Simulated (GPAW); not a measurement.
Crystal: Ti3S2.

```
Ti S
1.0
     2.71311    1.56642    3.23762
    -2.71311    1.56642    3.23762
     0.00000   -3.13283    3.23762
Ti S
3 2
Direct
  0.00000 0.33565 0.66434
  0.66434 0.00000 0.33565
  0.33565 0.66434 0.00000
  0.16784 0.16784 0.16784
  0.83216 0.83216 0.83216
```

The cell comes from a database or a generator and needn't be the stable form of this composition.

* Program: GPAW 26.7.0
* Task: relaxation of cell and atoms
* Functional: PBEsol
* Dispersion: D3
* Potentials or basis: PAW data sets generated in the run's folder for this functional
* Cutoff: 600 eV
* Basis: pw
* k mesh: 5 × 5 × 5
* Occupations: fermi-dirac, width 0.05 eV
* Spin: no spin polarisation

At the start: pressure -7.4 GPa; volume 16.51 Å³/atom.

**Question.** How do energy, volume and symmetry change on relaxing?

**Answer.** Over 12 steps the energy falls by 18.6 meV/atom and the volume is 15.60 Å³/atom (-5.5 %); space group R32 (No. 155, to 0.05 Å).

Step by step:
| step | energy change (eV) | largest force (eV/Å) | pressure (GPa) | volume (Å³) |
| --- | --- | --- | --- | --- |
| 1 | 0.0000 | 0.0557 | -7.39 | 82.56 |
| 2 | -0.0218 | 0.0478 | -6.60 | 82.02 |
| 3 | -0.0897 | 0.1059 | 0.47 | 77.91 |
| 4 | -0.0916 | 0.0800 | -0.09 | 78.18 |
| 5 | -0.0923 | 0.0572 | -0.21 | 78.22 |
| 6 | -0.0929 | 0.0593 | -0.27 | 78.19 |
| 7 | -0.0929 | 0.0533 | -0.15 | 78.10 |
| 8 | -0.0927 | 0.0316 | 0.01 | 78.00 |
| 9 | -0.0925 | 0.0119 | 0.06 | 77.97 |
| 10 | -0.0925 | 0.0083 | 0.03 | 77.98 |
| 11 | -0.0926 | 0.0153 | -0.01 | 78.00 |
| 12 | -0.0928 | 0.0191 | -0.06 | 78.02 |

Final structure:
```
Ti S
1.0
     2.66278    1.53735    3.17653
    -2.66278    1.53735    3.17653
     0.00000   -3.07471    3.17653
Ti S
3 2
Direct
  0.00000 0.33745 0.66255
  0.66255 0.00000 0.33745
  0.33745 0.66255 0.00000
  0.16715 0.16715 0.16715
  0.83285 0.83285 0.83285
```

Caveat: the real-space grid changes only in steps as the cell moves; pairwise dispersion overbinds metals, which lowers pressure and volume.

The PBEsol+D3 cell relaxation behind this (5 atoms in its input) took 2.9 min (wall time) on one thread of AMD EPYC 9R45 (Zen 5). The host was shared, so the time is rough.
